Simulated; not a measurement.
# InSb: a line through a two-coordinate scan, part 2 of 2

Aim: follow the energy of InSb (Fm-3m, No. 225; 2 atoms in the cell) along one coordinate, strain +e along z and -e/2 along x and y, with the other held at strain +e along x and -e along y = −11.0 %.

DFT PBEsol, scalar-relativistic, plane waves, PAW. Earlier steps stand in the parts before.

### 6 Point (−11.0 %, 0 %)

input.yaml reads:

```yaml
crystal:
  lattice:
    - [0.0, 3.3506544168, 3.0186075827]
    - [2.6865607486, 0.0, 3.0186075827]
    - [2.6865607486, 3.3506544168, 0.0]
  atoms:
    - { symbol: In, position: [0.0, 0.0, 0.0] }
    - { symbol: Sb, position: [0.5, 0.5, 0.5] }
basis:
  ecutwfc: 420
kpoints:
  mp_grid: { grid: [14, 14, 14] }
hamiltonian:
  xc: pbesol
  pseudopotentials: { kind: paw, paw: { folder: soft_1 } }
scf:
  occupations: { method: gaussian, width: 0.15 }
output:
  forces: true
  stress: true
  eigenvalues: true
  write_density: true
  write_potential: true
  elf: true
  volumetric_format: npy
```

On the command line:

```
> dft run input.yaml --threads 1 --pin off --max-ram 2048MiB --backend cpu --events-out ev --progress --plain --runs-dir out
```

Standard output, cut to the lines that bear on the results:

```text
[...]
SCF converged after 8 iterations
Free energy (F): -11933.167008 eV
[...]
E sigma→0 (E₀):  -11933.160292 eV
Entropy (-TS):   -0.013432 eV (-6.716 meV/atom)
Fermi energy:    10.239134 eV
[...]
--- Forces (eV/Å), atoms counted from 1 ---
  atom   1  In     0.00000000    -0.00000000     0.00000000
  atom   2  Sb     0.00000000     0.00000000    -0.00000000
[...]
--- Stress (GPa, compression-positive) ---
       21.085836       0.000000      -0.000000
        0.000000      -4.959954      -0.000000
       -0.000000      -0.000000       0.405379
  P = ⅓ Tr σ = 5.5104 GPa (55.104 kbar)
--- Band table (eV; the first three rows and the last of 428) ---
  k-point 0: bands = ["-18.4873", "-18.4380", "-18.4118", "-18.3818", "-18.3688", "-4.4859", "-4.3576", "-4.3217", "-4.2968", "-4.2396", "-1.2174", "8.9472", "10.3709", "10.4702", "10.9749", "14.0627", "16.0338", "16.1494"]
[...]
```

Run time: 50 s. Hardware: 1 thread of Arm Neoverse N1, shared host; peak memory 0.56 GiB.

That is 230 meV/atom from the zero.

### 7 The run at (−11.0 %, 5 %)

input.yaml reads:

```yaml
crystal:
  lattice:
    - [0.0, 3.2751892272, 3.1695379618]
    - [2.611095559, 0.0, 3.1695379618]
    - [2.611095559, 3.2751892272, 0.0]
  atoms:
    - { symbol: In, position: [0.0, 0.0, 0.0] }
    - { symbol: Sb, position: [0.5, 0.5, 0.5] }
basis:
  ecutwfc: 420
kpoints:
  mp_grid: { grid: [14, 14, 14] }
hamiltonian:
  xc: pbesol
  pseudopotentials: { kind: paw, paw: { folder: soft_1 } }
scf:
  occupations: { method: gaussian, width: 0.15 }
output:
  forces: true
  stress: true
  eigenvalues: true
```

On the command line:

```
> dft run input.yaml --threads 1 --pin off --max-ram 2048MiB --backend cpu --events-out ev --progress --plain --runs-dir out
```

Standard output, cut to the lines that bear on the results:

```text
Warning: <dir> the record states the generating functional pbe (its physics header spells it `PBE`), which answers neither for hamiltonian.xc's functional nor for the pbesol family's — results may be inconsistent (PPs are generated against a specific XC)
[...]
Warning: RAYON_NUM_THREADS=1 ignored (pool sized by the plan → 1); use --threads N
[...]
[... 4 set-up lines as earlier in the session ...]
[...]
Crystal: 2 atoms, lattice volume = 54.211 Å³
Basis set: ecut = 420 eV, 1045 PW (Γ), exchange–correlation on 64×60×60 points (8 copies of the dense FFT grid, shifted against one another)
Bands: 18, of which v1, the nominal top of the filled ones, is band 14 counted from 1 (13 counted from 0)
[... 2 set-up lines as earlier in the session ...]
k-points: 428 of 2744
[...]
SCF iter   1: F=—  HF=-11932.967097 eV  |F-HF|=—  |Δ(HF+E_count)|=         —  Δρ=1.83e-2  dr2=1.38e-1  ethr=3.10e-3  ⟨swp⟩=5.9  Hψ=40544  notcnv=0
[...]
SCF iter   8: F=-11932.935412 eV  HF=-11932.935412 eV  |F-HF|=7.99e-10  |Δ(HF+E_count)|=   1.82e-8  Δρ=2.58e-6  dr2=3.47e-9  ethr=3.57e-10  ⟨swp⟩=6.1  Hψ=33833  notcnv=0
[...]
SCF converged after 8 iterations
Free energy (F): -11932.935412 eV
[...]
E sigma→0 (E₀):  -11932.927995 eV
Entropy (-TS):   -0.014833 eV (-7.417 meV/atom)
Fermi energy:    10.263242 eV
[...]
--- Forces (eV/Å), atoms counted from 1 ---
  atom   1  In     0.00000000    -0.00000000    -0.00000000
  atom   2  Sb     0.00000000     0.00000000     0.00000000
[...]
--- Stress (GPa, compression-positive) ---
       29.535698       0.000000      -0.000000
        0.000000      -4.237949      -0.000000
       -0.000000      -0.000000      -2.807729
  P = ⅓ Tr σ = 7.4967 GPa (74.967 kbar)
--- Band table (eV; the first three rows and the last of 428) ---
  k-point 0: bands = ["-18.4991", "-18.4194", "-18.4103", "-18.3523", "-18.3403", "-4.5938", "-4.3839", "-4.3734", "-4.2946", "-4.2443", "-1.1857", "8.6631", "10.6174", "10.8713", "11.0184", "14.3509", "14.9261", "16.3222"]
[...]
```

Wall time 39 s (1 thread of Arm Neoverse N1, shared host); peak memory 0.57 GiB.

Energy on the map's scale: 346 meV/atom.

### 8 The run at (−11.0 %, 10 %)

input.yaml: that of step 7 with these lines changed.

```diff
@@ -2,5 +2,5 @@
   lattice:
-    - [0.0, 3.2751892272, 3.1695379618]
-    - [2.611095559, 0.0, 3.1695379618]
-    - [2.611095559, 3.2751892272, 0.0]
+    - [0.0, 3.1997240377, 3.320468341]
+    - [2.5356303695, 0.0, 3.320468341]
+    - [2.5356303695, 3.1997240377, 0.0]
   atoms:
```

On the command line:

```
> dft run input.yaml --threads 1 --pin off --max-ram 2048MiB --backend cpu --events-out ev --progress --plain --runs-dir out
```

Standard output, cut to the lines that bear on the results:

```text
[...]
SCF converged after 7 iterations
Free energy (F): -11932.562500 eV
[...]
E sigma→0 (E₀):  -11932.555910 eV
Entropy (-TS):   -0.013179 eV (-6.590 meV/atom)
Fermi energy:    10.353603 eV
[...]
--- Forces (eV/Å), atoms counted from 1 ---
  atom   1  In     0.00000000     0.00000000     0.00000000
  atom   2  Sb     0.00000000     0.00000000    -0.00000000
[...]
--- Stress (GPa, compression-positive) ---
       40.470256       0.000000       0.000000
        0.000000      -2.679190       0.000000
        0.000000       0.000000      -4.174811
  P = ⅓ Tr σ = 11.2054 GPa (112.054 kbar)
--- Band table (eV; the first three rows and the last of 428) ---
  k-point 0: bands = ["-18.4805", "-18.3684", "-18.3574", "-18.2723", "-18.2600", "-4.7172", "-4.4233", "-4.4118", "-4.2958", "-4.2419", "-1.1559", "8.4808", "10.9439", "11.0903", "11.1541", "14.2274", "14.7378", "16.4733"]
[...]
```

Run time: 36 s. Hardware: 1 thread of Arm Neoverse N1, shared host; peak memory 0.57 GiB.

That is 532 meV/atom from the zero.

### 9 Grid point (−11.0 %, 15 %)

input.yaml: that of step 8 with these lines changed.

```diff
@@ -2,5 +2,5 @@
   lattice:
-    - [0.0, 3.1997240377, 3.320468341]
-    - [2.5356303695, 0.0, 3.320468341]
-    - [2.5356303695, 3.1997240377, 0.0]
+    - [0.0, 3.1242588481, 3.4713987201]
+    - [2.4601651799, 0.0, 3.4713987201]
+    - [2.4601651799, 3.1242588481, 0.0]
   atoms:
```

On the command line:

```
> dft run input.yaml --threads 1 --pin off --max-ram 2048MiB --backend cpu --events-out ev --progress --plain --runs-dir out
```

Standard output, cut to the lines that bear on the results:

```text
[...]
SCF converged after 8 iterations
Free energy (F): -11932.028603 eV
[...]
E sigma→0 (E₀):  -11932.022567 eV
Entropy (-TS):   -0.012072 eV (-6.036 meV/atom)
Fermi energy:    10.529423 eV
[...]
--- Forces (eV/Å), atoms counted from 1 ---
  atom   1  In     0.00000000     0.00000000    -0.00000000
  atom   2  Sb     0.00000000    -0.00000000     0.00000000
[...]
--- Stress (GPa, compression-positive) ---
       54.950460      -0.000000      -0.000000
       -0.000000      -0.237904      -0.000000
       -0.000000      -0.000000      -4.688191
  P = ⅓ Tr σ = 16.6748 GPa (166.748 kbar)
--- Band table (eV; the first three rows and the last of 428) ---
  k-point 0: bands = ["-18.4435", "-18.2949", "-18.2659", "-18.1533", "-18.1392", "-4.8478", "-4.4656", "-4.4331", "-4.2861", "-4.2220", "-1.1334", "8.4014", "10.9921", "11.2143", "11.4417", "14.2329", "15.2002", "16.3197"]
[...]
```

It took 38 s on 1 thread of Arm Neoverse N1, shared host; peak memory 0.57 GiB.

Energy on the map's scale: 799 meV/atom.

### 10 A run with other settings

input.yaml: that of step 9 with these lines changed.

```diff
@@ -16,6 +16,6 @@
 scf:
-  occupations: { method: gaussian, width: 0.15 }
+  max_iter: 50
 output:
   forces: true
+  eigenvalues: true
   stress: true
-  eigenvalues: true
```

On the command line:

```
> dft run input.yaml --threads 1 --pin off --max-ram 2048MiB --backend cpu --events-out ev --progress --plain --runs-dir out
```

Standard output:

```text
Error: YAML parse error: `scf.occupations.method` is required: fixed only where the cell keeps a band gap throughout the run, explicit beside scf.occupations.values (under evaluate: without them), else a smearing such as fermi_dirac (scf.occupations.width is optional; its entry in the input reference gives the default)
```

It took 0.04 s on 1 thread of Arm Neoverse N1, shared host; peak memory 0.022 GiB.

### 11 What went wrong

The run ended at the input check. Its message: «`scf.occupations.method` is required: fixed only where the cell keeps a band gap throughout the run, explicit beside scf.occupations.values (under evaluate: without them) ...»

Look at the input: scf.occupations.method is missing; scf.occupations.width is missing. A required setting is missing, and the program won't guess it.

Remedy: set scf.occupations.method to gaussian and scf.occupations.width to 0.15.

### 12 Results

This closing draws on all 2 parts.

| strain +e along z and -e/2 along x and y (%) | step | energy (meV/atom) | slope (meV/atom per %) | pressure (GPa) |
| --- | --- | --- | --- | --- |
| −15 | 3 | 528 | −72 | 12.8 |
| −10 | 4 | 278 | −31 | 7.6 |
| −5 | 5 | 197 | −3 | 5.4 |
| 0 | 6 | 230 | 16 | 5.5 |
| 5 | 7 | 346 | 30 | 7.5 |
| 10 | 8 | 532 | 45 | 11.2 |
| 15 | 9 | 799 | 63 | 16.7 |

Energies count from the relaxed crystal. Slopes come from the forces (and the stress, where the cell changes), not from differences of energies.

```
                                                               run  outcome
step 10, run with method left out, width left out (against step 9)  refused
```

In words: Along the line the energy is lowest at −5 %, 197 meV/atom from the zero. Energies and slopes round the minimum, fitted together, put the minimum at −4.3 %, with a curvature of about 4.1 meV/atom per %². Divided by the reference volume, that is a stiffness of about 240 GPa for this pattern of strain. The well is lopsided: two grid steps out, the energy rises by 331 meV/atom towards smaller values and 149 meV/atom towards larger ones. The highest point computed, at 15 %, lies 602 meV/atom above the lowest. This is one cut through a surface in two coordinates; the map's lowest point lies off it. Spin-orbit coupling is left out for Sb.
